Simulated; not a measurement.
# TlPt (P6/mmm): from the first guess to the electronic structure, part 2 of 4

Task: find the zero-pressure cell of TlPt (P6/mmm) and describe its electrons.

DFT r²SCAN, scalar-relativistic, plane waves, PAW (the target; the first runs use scalar-relativistic PBE). Earlier steps stand in the parts before.

### 3 First run at r²SCAN

File input.yaml:

```yaml
crystal:
  lattice:
    - [6.6413215815, 0.0, 0.0]
    - [-3.3206607907, 5.7515532043, 0.0]
    - [0.0, 0.0, 3.9432374041]
  atoms:
    - { symbol: Tl, position: [0.5, 0.0, 0.0] }
    - { symbol: Tl, position: [0.5, 0.5, 0.0] }
    - { symbol: Tl, position: [0.0, 0.5, 0.0] }
    - { symbol: Pt, position: [0.0, 0.0, 0.0] }
    - { symbol: Pt, position: [0.3333333333, 0.6666666667, 0.5] }
    - { symbol: Pt, position: [0.6666666667, 0.3333333333, 0.5] }
basis:
  ecutwfc: 500
  ecutrho_ratio: 4
kpoints:
  mp_grid: { grid: [6, 6, 8] }
hamiltonian:
  xc: r2scan
scf:
  occupations: { method: gaussian, width: 0.05 }
output:
  forces: true
  stress: true
  eigenvalues: true
relax:
  f_tol: 0.02
  max_steps: 40
  cell: { stress_tol: 0.2, fix: [volume] }
```

Started as:

```
dft run input.yaml --threads 4 --pin off --max-ram 7168MiB --backend cpu --events-out ev --progress --plain --runs-dir out
```

Log:

```text
Warning: RAYON_NUM_THREADS=4 ignored (pool sized by the plan → 4); use --threads N
Engine: dft, aarch64-unknown-linux-gnu
Pseudopotentials: kind: paw
Pseudopotential: Tl, paw, valence charge 13, recommended cutoff 500 eV (meta_gga), Tl.paw
Pseudopotential: Pt, paw, valence charge 18, recommended cutoff 500 eV (meta_gga), Pt.paw
Functional definition: r2SCAN
  parameter k0 = 0.174
  parameter k1 = 0.065
  parameter a1 = 4.9479
  exchange = r2scan_x(k0 = k0, k1 = k1, a1 = a1)
  correlation = r2scan_c
Crystal: 6 atoms, lattice volume = 150.623 Å³
Basis set: ecut = 500 eV, 3735 PW (Γ), exchange–correlation on 200×200×120 points (64 copies of the dense FFT grid, shifted against one another)
Bands: 56, of which v1, the nominal top of the filled ones, is band 47 counted from 1 (46 counted from 0)
Symmetry: 24 space group operations
Space group: P6/mmm (ITA 191), of the structure as read, at distance tolerance 5.3e-5 Å
k-points: 35 of 288
Non-local potential: Tl, projectors of the file, l = 0: 2, l = 1: 2, l = 2: 2, l = 3: 1
Non-local potential: Pt, projectors of the file, l = 0: 3, l = 1: 2, l = 2: 2, l = 3: 1
PAW form: soft (Blöchl's): semilocal exchange-correlation on the pseudo side does not see the compensation charge
PAW frozen core: Tl, regenerated for the run's functional (the file was generated under x = pbe(κ = 0.804, μ = 0.2195149727645171), c = pbe(β = 0.06672455060314922))
PAW frozen core: Pt, regenerated for the run's functional (the file was generated under x = pbe(κ = 0.804, μ = 0.2195149727645171), c = pbe(β = 0.06672455060314922))
PAW one-centre angular grid: Tl, 590 points (default); XC on 160 Gauss nodes
PAW one-centre angular grid: Pt, 590 points (default); XC on 160 Gauss nodes
Initial density: superposition of atomic densities (neutral atoms: chi_scale 0, normalization atom), corrected by the library's trained network
Initial wavefunctions: pseudopotential atomic-orbital guess
Functional: x = r2scan, c = r2scan; τ floored in thin density (d = 2e-4 eV/Å³)
SCF iter   1: F=—  HF=-71983.153904 eV  |F-HF|=—  |Δ(HF+E_count)|=         —  Δρ=1.55e-2  dr2=6.21e-1  dr2_τ=8.53e-2  ethr=1.77e-3  ⟨swp⟩=6.1  Hψ=7117  notcnv=0  defer=6
preconditioner: auto → LDOS  [metal: Δε(μ)=0.032 eV  Ē_g=10.786 eV  σ=0.050 eV  W_gap=0.33  n_scr=44 (ndim 8)  ℏωp=25.1 eV  f_vac=0.042  D(μ)=3.20/eV (n_scr^D=26)  β→1.0]
SCF iter   2: F=—  HF=-71983.157270 eV  |F-HF|=—  |Δ(HF+E_count)|=   3.37e-3  Δρ=1.66e-2  dr2=5.49e-1  dr2_τ=1.04e-1  ethr=6.67e-4  ⟨swp⟩=2.0  Hψ=3801  notcnv=0  defer=108
SCF iter   3: F=—  HF=-71983.073998 eV  |F-HF|=—  |Δ(HF+E_count)|=   8.33e-2  Δρ=1.92e-3  dr2=1.49e-2  dr2_τ=1.79e-3  ethr=5.90e-4  ⟨swp⟩=2.7  Hψ=3286  notcnv=0  defer=108
SCF iter   4: F=—  HF=-71983.073495 eV  |F-HF|=—  |Δ(HF+E_count)|=   5.03e-4  Δρ=7.73e-4  dr2=1.47e-3  dr2_τ=2.61e-4  ethr=1.60e-5  ⟨swp⟩=1.3  Hψ=2474  notcnv=0  defer=105
SCF iter   5: F=—  HF=-71983.073365 eV  |F-HF|=—  |Δ(HF+E_count)|=   1.30e-4  Δρ=1.91e-4  dr2=1.14e-4  dr2_τ=4.97e-6  ethr=1.58e-6  ⟨swp⟩=3.0  Hψ=3683  notcnv=0  defer=105
SCF iter   6: F=—  HF=-71983.073365 eV  |F-HF|=—  |Δ(HF+E_count)|=   3.48e-7  Δρ=5.02e-5  dr2=1.22e-5  dr2_τ=4.80e-7  ethr=1.22e-7  ⟨swp⟩=1.5  Hψ=1870  notcnv=0  defer=105
SCF iter   7: F=—  HF=-71983.073274 eV  |F-HF|=—  |Δ(HF+E_count)|=   9.01e-5  Δρ=1.72e-5  dr2=9.94e-7  dr2_τ=4.39e-8  ethr=1.31e-8  ⟨swp⟩=1.5  Hψ=1872  notcnv=0  defer=105
SCF iter   8: F=—  HF=-71983.073275 eV  |F-HF|=—  |Δ(HF+E_count)|=   1.10e-7  Δρ=6.07e-6  dr2=1.61e-7  dr2_τ=1.08e-8  ethr=1.07e-9  ⟨swp⟩=2.0  Hψ=2371  notcnv=0  defer=105
SCF iter   9: F=-71983.073275 eV  HF=-71983.073275 eV  |F-HF|=1.09e-8  |Δ(HF+E_count)|=   6.24e-9  Δρ=2.04e-6  dr2=1.36e-8  dr2_τ=1.90e-10  ethr=1.08e-10  ⟨swp⟩=8.5  Hψ=6728  notcnv=0
SCF 1 converged in 9 iterations: F = -71983.073275 eV  dr2 = 1.36e-8
relax step   1: F+E_penalty+E_count = -71983.07327459 eV  Δ(F+E_penalty+E_count) = +0.000e0 eV  max|allowed force component| = 1.889e-17 eV/Å  Δτ_max = 0.0000 Å  P = -2.804 GPa  Ω = 150.623 Å³  fix = [volume]  reactions: volume -2.804 GPa  (9 SCF iters, dr2 threshold 1.00e-7 eV, accepted)
Basis set: ecut = 500 eV, 3795 PW (Γ), exchange–correlation on 200×200×120 points (64 copies of the dense FFT grid, shifted against one another)
Initial density: handed on by an earlier stage of this run
Initial wavefunctions: those handed on with the density
iter 1 solved again at ethr=9.14e-7 eV; its pass at ethr=3.10e-3 eV (dr2=8.50e-4 eV) is discarded
SCF iter   1: F=—  HF=-71983.052781 eV  |F-HF|=—  |Δ(HF+E_count)|=         —  Δρ=7.34e-4  dr2=1.14e-3  dr2_τ=2.54e-2  ethr=9.14e-7  ⟨swp⟩=2.1  Hψ=9843  notcnv=0
preconditioner: auto → LDOS  [metal: Δε(μ)=0.036 eV  Ē_g=10.735 eV  σ=0.050 eV  W_gap=0.37  n_scr=44 (ndim 8)  ℏωp=25.1 eV  f_vac=0.040  D(μ)=3.54/eV (n_scr^D=26)  β→1.0]
SCF iter   2: F=—  HF=-71983.081412 eV  |F-HF|=—  |Δ(HF+E_count)|=   2.86e-2  Δρ=1.23e-3  dr2=2.96e-3  dr2_τ=2.36e-4  ethr=9.14e-7  ⟨swp⟩=2.7  Hψ=3940  notcnv=0  recentre
SCF iter   3: F=—  HF=-71983.081079 eV  |F-HF|=—  |Δ(HF+E_count)|=   3.32e-4  Δρ=5.93e-4  dr2=4.43e-4  dr2_τ=2.35e-5  ethr=9.14e-7  ⟨swp⟩=2.1  Hψ=3269  notcnv=0
SCF iter   4: F=—  HF=-71983.081056 eV  |F-HF|=—  |Δ(HF+E_count)|=   2.33e-5  Δρ=2.69e-4  dr2=1.55e-4  dr2_τ=1.43e-5  ethr=4.77e-7  ⟨swp⟩=2.0  Hψ=3199  notcnv=0
SCF iter   5: F=—  HF=-71983.081056 eV  |F-HF|=—  |Δ(HF+E_count)|=   5.46e-7  Δρ=7.31e-5  dr2=9.71e-6  dr2_τ=1.72e-6  ethr=1.67e-7  ⟨swp⟩=2.0  Hψ=2257  notcnv=0
SCF iter   6: F=—  HF=-71983.081056 eV  |F-HF|=—  |Δ(HF+E_count)|=   6.59e-7  Δρ=7.10e-5  dr2=1.06e-5  dr2_τ=2.84e-7  ethr=1.04e-8  ⟨swp⟩=1.0  Hψ=1960  notcnv=0
SCF iter   7: F=—  HF=-71983.081056 eV  |F-HF|=—  |Δ(HF+E_count)|=   5.80e-7  Δρ=4.98e-5  dr2=5.36e-6  dr2_τ=9.58e-8  ethr=1.04e-8  ⟨swp⟩=1.0  Hψ=1960  notcnv=0
SCF iter   8: F=—  HF=-71983.081055 eV  |F-HF|=—  |Δ(HF+E_count)|=   3.64e-7  Δρ=3.03e-5  dr2=2.06e-6  dr2_τ=5.00e-8  ethr=5.77e-9  ⟨swp⟩=1.0  Hψ=1960  notcnv=0
SCF iter   9: F=—  HF=-71983.081055 eV  |F-HF|=—  |Δ(HF+E_count)|=   1.36e-7  Δρ=1.76e-5  dr2=7.04e-7  dr2_τ=2.01e-8  ethr=2.22e-9  ⟨swp⟩=1.0  Hψ=1960  notcnv=0
SCF iter  10: F=-71983.081055 eV  HF=-71983.081055 eV  |F-HF|=4.98e-8  |Δ(HF+E_count)|=   6.15e-8  Δρ=6.11e-6  dr2=8.68e-8  dr2_τ=2.41e-9  ethr=6.45e-10  ⟨swp⟩=4.1  Hψ=5542  notcnv=0
SCF 2 converged in 10 iterations: F = -71983.081055 eV  dr2 = 8.68e-8
relax step   2: F+E_penalty+E_count = -71983.08105510 eV  Δ(F+E_penalty+E_count) = -7.781e-3 eV  max|allowed force component| = 2.930e-17 eV/Å  Δτ_max = 0.0000 Å  P = -2.464 GPa  Ω = 150.623 Å³  energy of the carried Pulay correction = +2.213e-5 eV  fix = [volume]  reactions: volume -2.464 GPa  (10 SCF iters, dr2 threshold 6.00e-7 eV, accepted)
Basis set: ecut = 500 eV, 3843 PW (Γ), exchange–correlation on 200×200×120 points (64 copies of the dense FFT grid, shifted against one another)
iter 1 solved again at ethr=1.36e-6 eV; its pass at ethr=3.10e-3 eV (dr2=1.26e-3 eV) is discarded
SCF iter   1: F=—  HF=-71983.054040 eV  |F-HF|=—  |Δ(HF+E_count)|=         —  Δρ=8.28e-4  dr2=1.68e-3  dr2_τ=2.69e-2  ethr=1.36e-6  ⟨swp⟩=2.2  Hψ=9766  notcnv=0
preconditioner: auto → LDOS  [metal: Δε(μ)=0.037 eV  Ē_g=10.743 eV  σ=0.050 eV  W_gap=0.36  n_scr=44 (ndim 8)  ℏωp=25.1 eV  f_vac=0.038  D(μ)=2.89/eV (n_scr^D=8)  β→1.0]
SCF iter   2: F=—  HF=-71983.083685 eV  |F-HF|=—  |Δ(HF+E_count)|=   2.96e-2  Δρ=1.46e-3  dr2=4.46e-3  dr2_τ=3.51e-4  ethr=1.36e-6  ⟨swp⟩=2.4  Hψ=3913  notcnv=0  recentre
SCF iter   3: F=—  HF=-71983.083118 eV  |F-HF|=—  |Δ(HF+E_count)|=   5.67e-4  Δρ=4.84e-4  dr2=2.52e-4  dr2_τ=1.57e-5  ethr=1.36e-6  ⟨swp⟩=2.0  Hψ=3271  notcnv=0
SCF iter   4: F=—  HF=-71983.083088 eV  |F-HF|=—  |Δ(HF+E_count)|=   2.97e-5  Δρ=1.56e-4  dr2=3.40e-5  dr2_τ=9.19e-6  ethr=2.71e-7  ⟨swp⟩=2.0  Hψ=3202  notcnv=0
SCF iter   5: F=—  HF=-71983.083091 eV  |F-HF|=—  |Δ(HF+E_count)|=   2.43e-6  Δρ=9.17e-5  dr2=1.87e-5  dr2_τ=1.04e-6  ethr=3.66e-8  ⟨swp⟩=2.0  Hψ=3517  notcnv=0
SCF iter   6: F=—  HF=-71983.083090 eV  |F-HF|=—  |Δ(HF+E_count)|=   1.24e-6  Δρ=6.29e-5  dr2=8.85e-6  dr2_τ=1.59e-7  ethr=2.01e-8  ⟨swp⟩=1.0  Hψ=1960  notcnv=0
SCF iter   7: F=—  HF=-71983.083089 eV  |F-HF|=—  |Δ(HF+E_count)|=   6.86e-7  Δρ=3.41e-5  dr2=2.61e-6  dr2_τ=5.25e-8  ethr=9.52e-9  ⟨swp⟩=1.0  Hψ=1960  notcnv=0
SCF iter   8: F=—  HF=-71983.083089 eV  |F-HF|=—  |Δ(HF+E_count)|=   2.35e-7  Δρ=1.39e-5  dr2=4.59e-7  dr2_τ=1.06e-8  ethr=2.81e-9  ⟨swp⟩=1.0  Hψ=1961  notcnv=0
SCF iter   9: F=-71983.083089 eV  HF=-71983.083089 eV  |F-HF|=3.52e-8  |Δ(HF+E_count)|=   3.15e-8  Δρ=5.00e-6  dr2=6.72e-8  dr2_τ=1.57e-9  ethr=3.05e-10  ⟨swp⟩=4.2  Hψ=5641  notcnv=0
SCF 3 converged in 9 iterations: F = -71983.083089 eV  dr2 = 6.72e-8
relax step   3: F+E_penalty+E_count = -71983.08308870 eV  Δ(F+E_penalty+E_count) = -2.034e-3 eV  max|allowed force component| = 2.159e-17 eV/Å  Δτ_max = 0.0000 Å  P = -2.128 GPa  Ω = 150.623 Å³  energy of the carried Pulay correction = +4.461e-5 eV  fix = [volume]  reactions: volume -2.128 GPa  (9 SCF iters, dr2 threshold 2.83e-7 eV, accepted)
Initial wavefunctions: pseudopotential atomic-orbital guess (no wavefunctions were taken with the density)
iter 1 solved again at ethr=1.28e-7 eV; its pass at ethr=3.10e-3 eV (dr2=1.19e-4 eV) is discarded
SCF iter   1: F=—  HF=-71983.083075 eV  |F-HF|=—  |Δ(HF+E_count)|=         —  Δρ=1.15e-4  dr2=6.06e-7  dr2_τ=2.58e-6  ethr=1.28e-7  ⟨swp⟩=3.3  Hψ=12494  notcnv=0
preconditioner: auto → LDOS  [metal: Δε(μ)=0.031 eV  Ē_g=10.739 eV  σ=0.050 eV  W_gap=0.33  n_scr=44 (ndim 8)  ℏωp=25.1 eV  f_vac=0.038  D(μ)=2.76/eV (n_scr^D=8)  β→1.0]
SCF iter   2: F=—  HF=-71983.083124 eV  |F-HF|=—  |Δ(HF+E_count)|=   4.95e-5  Δρ=6.30e-6  dr2=4.65e-8  dr2_τ=9.44e-9  ethr=6.52e-10  ⟨swp⟩=2.0  Hψ=3510  notcnv=0
SCF iter   3: F=—  HF=-71983.083124 eV  |F-HF|=—  |Δ(HF+E_count)|=   1.47e-9  Δρ=2.93e-6  dr2=1.90e-8  dr2_τ=3.83e-9  ethr=5.00e-11  ⟨swp⟩=2.0  Hψ=3482  notcnv=0
SCF iter   4: F=-71983.083124 eV  HF=-71983.083124 eV  |F-HF|=2.76e-10  |Δ(HF+E_count)|=  2.04e-10  Δρ=8.85e-7  dr2=6.24e-10  dr2_τ=1.93e-10  ethr=1.03e-12  ⟨swp⟩=3.4  Hψ=7403  notcnv=0
SCF 4 converged in 4 iterations: F = -71983.083124 eV  dr2 = 6.24e-10
relax step   4: F+E_penalty+E_count = -71983.08312438 eV  Δ(F+E_penalty+E_count) = -3.568e-5 eV  max|allowed force component| = 1.253e-17 eV/Å  Δτ_max = 0.0000 Å  P = -2.128 GPa  Ω = 150.623 Å³  fix = [volume]  reactions: volume -2.128 GPa  stress off target by 7.62e-2 GPa on what of the cell is left free  SCF on the basis re-selected at this cell (its energy is not comparable with the rows above)  (4 SCF iters)
basis re-selected at this cell: Δ(F+E_penalty+E_count) = -3.568e-5 eV, ΔP = +0.000 GPa vs the last step (what re-selecting the basis moved, of the pressure what is left beyond the Pulay correction that the steps carried, after the strain that the cell walked since its last selection, with what the two solves' SCF thresholds leave and, on support functions, any second-order correction that the steps lacked; it is no measure of the basis error at this ecutwfc). This SCF's stress stands 7.62e-2 GPa from its target on what of the cell is left free (relax.cell.stress_tol is 2.00e-1 GPa) and its largest allowed force component is 1.25e-17 eV/Å (relax.f_tol is 2.00e-2 eV/Å): within both
SCF converged after 4 iterations
Free energy (F): -71983.083124 eV
Harris-Foulkes:  -71983.083124 eV  (|F-HF|=2.76e-10)
Internal energy: -71983.079672 eV  (E = F + TS)
E sigma→0 (E₀):  -71983.081398 eV
Entropy (-TS):   -0.003452 eV (-0.575 meV/atom)
Fermi energy:    11.548872 eV
--- Per-component energies (eV) ---
  E_band       = -945.723730
  E_kinetic    = 2931.537992
  E_local      = -10042.584630  (includes V_loc(G=0)·N_el)
  E_nonlocal   = 1564.969162
  E_hartree    = 3864.894871
  E_xc         = -1397.783275
  E_vxc        = -1472.389006  (∫ρ·V_xc dr)
  E_paw        = -59031.827170  (= ΣΔE_a)
  E_vpaw       = -1758.011244  (= ΣTr[D̂ρ^β])
  E_aug_tail   = 0.000534  (compensation charges beyond the density's cutoff)
  E_vtau       = 100.962834  (kinetic-family band-sum trace: ∫τ·v_τ [+ j·A + Jᵃ·Aᵃ] dr)
  E_ewald      = -9874.711956
  E_core_change = 2.424800  (= ΣΔE_core)
  E_smearing   = -0.003452  (= −TS)
  E_closure    = -0.000000  (closes the sum)
  Σ components = -71983.083124   (vs F -71983.083124, Δ=0.00e0)
--- Forces (eV/Å), atoms counted from 1 ---
  atom   1  Tl     0.00000000    -0.00000000     0.00000000
  atom   2  Tl     0.00000000    -0.00000000     0.00000000
  atom   3  Tl    -0.00000000     0.00000000     0.00000000
  atom   4  Pt    -0.00000000     0.00000000     0.00000000
  atom   5  Pt    -0.00000000     0.00000000    -0.00000000
  atom   6  Pt     0.00000000    -0.00000000     0.00000000
  max |Σ_I F_I| component: 2.31e-18 eV/Å
--- Stress (GPa, compression-positive) ---
       -2.165630      -0.000000      -0.000000
       -0.000000      -2.165630       0.000000
       -0.000000       0.000000      -2.051348
  P = ⅓ Tr σ = -2.1275 GPa (-21.275 kbar)
--- Band table (eV; the first three rows and the last of 35) ---
  k-point 0: bands = ["-88.2705", "-88.2704", "-86.6792", "-42.1229", "-42.1217", "-41.8778", "-41.8778", "-41.8739", "-41.8739", "-40.3658", "-40.3658", "-40.3534", "-1.1386", "-0.6520", "-0.6520", "-0.5953", "-0.5953", "-0.5845", "-0.5327", "-0.3128", "-0.3128", "-0.1473", "-0.1473", "-0.0924", "-0.0924", "-0.0586", "0.1381", "1.8855", "5.6543", "5.6735", "5.6735", "8.1937", "8.1937", "8.5096", "8.5096", "8.6692", "9.6042", "9.6042", "9.7194", "9.7194", "9.8146", "10.2585", "10.8907", "10.8907", "11.0643", "11.0643", "11.2339", "11.3533", "11.3533", "14.0249", "17.9020", "17.9585", "17.9585", "18.0329", "20.5188", "20.5188"]
  k-point 1: bands = ["-88.2705", "-88.2704", "-86.6792", "-42.1234", "-42.1227", "-41.8775", "-41.8775", "-41.8740", "-41.8740", "-40.3658", "-40.3658", "-40.3540", "-1.0946", "-0.6500", "-0.6451", "-0.6451", "-0.5728", "-0.5728", "-0.4888", "-0.2968", "-0.2968", "-0.1667", "-0.1667", "-0.0830", "-0.0830", "-0.0677", "0.1387", "2.0490", "5.6274", "5.6274", "5.9677", "8.2890", "8.2890", "8.5828", "8.5828", "8.6388", "9.2052", "9.2052", "9.7927", "9.7927", "9.8558", "10.3980", "10.8160", "10.8160", "11.0908", "11.0908", "11.1667", "11.7903", "11.7903", "12.6924", "18.1795", "18.1795", "18.2016", "18.2165", "18.2165", "18.6507"]
  k-point 2: bands = ["-88.2705", "-88.2704", "-86.6792", "-42.1250", "-42.1244", "-41.8771", "-41.8771", "-41.8742", "-41.8742", "-40.3657", "-40.3657", "-40.3552", "-0.9899", "-0.7959", "-0.6383", "-0.6383", "-0.5168", "-0.5168", "-0.3897", "-0.2618", "-0.2618", "-0.2126", "-0.2126", "-0.0896", "-0.0454", "-0.0454", "0.1401", "2.5529", "5.5496", "5.5496", "6.8423", "8.3792", "8.3792", "8.4108", "8.4108", "8.4306", "8.9689", "8.9689", "9.9395", "10.0350", "10.0787", "10.0787", "10.6987", "10.6987", "10.9112", "11.2092", "11.2092", "11.8107", "12.4496", "12.4496", "15.9380", "15.9380", "15.9509", "18.2822", "18.5472", "18.5472"]
  k-point 34: bands = ["-88.2704", "-88.2704", "-86.6791", "-42.1271", "-42.1271", "-41.8766", "-41.8755", "-41.8755", "-41.8743", "-40.3656", "-40.3656", "-40.3570", "-0.7149", "-0.7149", "-0.5321", "-0.5265", "-0.5265", "-0.4086", "-0.3020", "-0.2456", "-0.2456", "-0.2385", "-0.2091", "-0.2091", "-0.1277", "-0.1277", "-0.0301", "4.6029", "4.6029", "5.0048", "7.6005", "7.6005", "8.2420", "8.3332", "8.3507", "8.3507", "9.2108", "9.2108", "9.5322", "9.7020", "9.7020", "10.1410", "10.4875", "10.4875", "10.8046", "10.8046", "11.6848", "11.9676", "12.5349", "15.0095", "15.0095", "16.0587", "16.6086", "16.6086", "17.1402", "17.1402"]
--- Relaxed structure (3 steps of the walk, 3 accepted, 1 SCFs on fresh bases) ---
  F+E_penalty+E_count = -71983.08312438 eV   max|allowed force component| = 1.253e-17 eV/Å   (the final SCF, on the basis selected at the relaxed cell)
  cell:  # Å, volume = 150.6234 Å³
    - [6.713991441838784, -2.9183295264815274e-11, 1.330160895171681e-18]
    - [-3.3569957208941186, 5.814487149438291, -6.650804475808222e-19]
    - [7.897735610204733e-19, 7.612511228873678e-33, 3.8583389553299896]
  atoms:
    - { symbol: Tl, position: [0.4999999999999999, -4.0389678347315804e-28, -2.407412430484045e-35] }
    - { symbol: Tl, position: [0.4999999999999999, 0.49999999999999994, -1.2037062152420224e-35] }
    - { symbol: Tl, position: [-2.7755575615628914e-17, 0.4999999999999999, 1.2037062152420224e-35] }
    - { symbol: Pt, position: [-1.6700998769253745e-36, -3.3950463501434327e-35, -2.3182538441796384e-69] }
    - { symbol: Pt, position: [0.33333333333333326, 0.6666666666666666, 0.4999999999999999] }
    - { symbol: Pt, position: [0.6666666666666666, 0.33333333333333326, 0.4999999999999999] }
```

Wall time 35 s (4 threads of Arm Neoverse V2, shared host); peak memory 0.94 GiB.

Step by step:

```csv
step,energy from step 1 (meV/atom),largest force component (eV/Å),pressure (GPa),volume (Å³/atom)
1,0.0,0.000,-2.80,25.104
2,-1.3,0.000,-2.46,25.104
3,-1.6,0.000,-2.13,25.104
4,-1.6,0.000,-2.13,25.104
```

Step 1 is the start. Step 4 repeats the geometry before it on a plane-wave basis chosen anew for the final cell, which leaves the energy as it was. The run keeps the 24 symmetry operations that it found, so it can't reach a distortion that breaks them.

Read off: volume 25.104 Å³/atom, pressure -2.13 GPa, metallic.

[end of part 2 of 4]
